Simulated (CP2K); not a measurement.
CuCl2 under changes of volume

One of the cells (46.505 Å³/atom); the others are scaled copies at fixed shape and fractional positions:

```
Cu Cl
1.0
     7.56486    0.00000    0.00000
     4.87643    5.78338    0.00000
    -6.22064   -2.89169    3.18885
Cu Cl
1 2
Direct
  0.00000 0.00000 0.00000
  0.00000 0.50000 0.50000
  0.50000 0.00000 0.50000
```

Measurements of this composition are mostly on another form, of space group No. 12.

* Program: CP2K 2026.2
* Functional: PBEsol
* Potentials or basis: POTENTIAL_UZH Cu GTH-PBE-q11, Cl GTH-PBE-q7; TZVP-MOLOPT-PBE-GTH basis
* Density cutoff: 6123 eV
* k mesh: 8 × 8 × 8
* Occupations: fermi-dirac, width 0.05 eV
* Spin: no spin polarisation

```csv
volume (Å³/atom),energy over the lowest point (meV/atom),pressure (GPa)
43.714,?,?
44.644,1.10,0.5
45.574,0.00,-0.1
46.505,2.73,-0.6
47.435,7.25,-1.0
48.365,14.07,-1.3
49.295,22.92,-1.7
```

Problem. What does the run at 43.714 Å³/atom give?

Solution. Energy over the lowest point 5.50 meV/atom; pressure 1.1 GPa.

Worked out: A Birch-Murnaghan fit of order 3 (a polynomial in V^(-2/3)) to the other rows has its minimum at 45.33 Å³/atom with B0 = V·E''(V) = 27 GPa and B' = 7.4 at fixed shape and positions, which overstates the stiffness. It gives 5.45 meV/atom at 43.714 Å³/atom, against the run's 5.50, and -dE/dV = 1.1 GPa, against 1.1.

Energies are extrapolated to zero smearing.

Caveats: the potentials were made for another functional, which shifts forces and pressure; the basis of atomic orbitals isn't converged, which shifts pressures, moduli and gaps; an odd number of electrons without spin polarisation forces a metal; a magnetic or distorted state may lie lower; the run has no spin polarisation.

Run times: 7 timed runs behind this (PBEsol single point; inputs of 3 atoms) took 50 to 75 s of wall time each (median 65 s), on one thread of Arm Neoverse V2. Launch command: `OMP_NUM_THREADS=1 cp2k.psmp -i cucl2_eos.inp -o cucl2_eos.out`. The hosts were shared with other jobs.
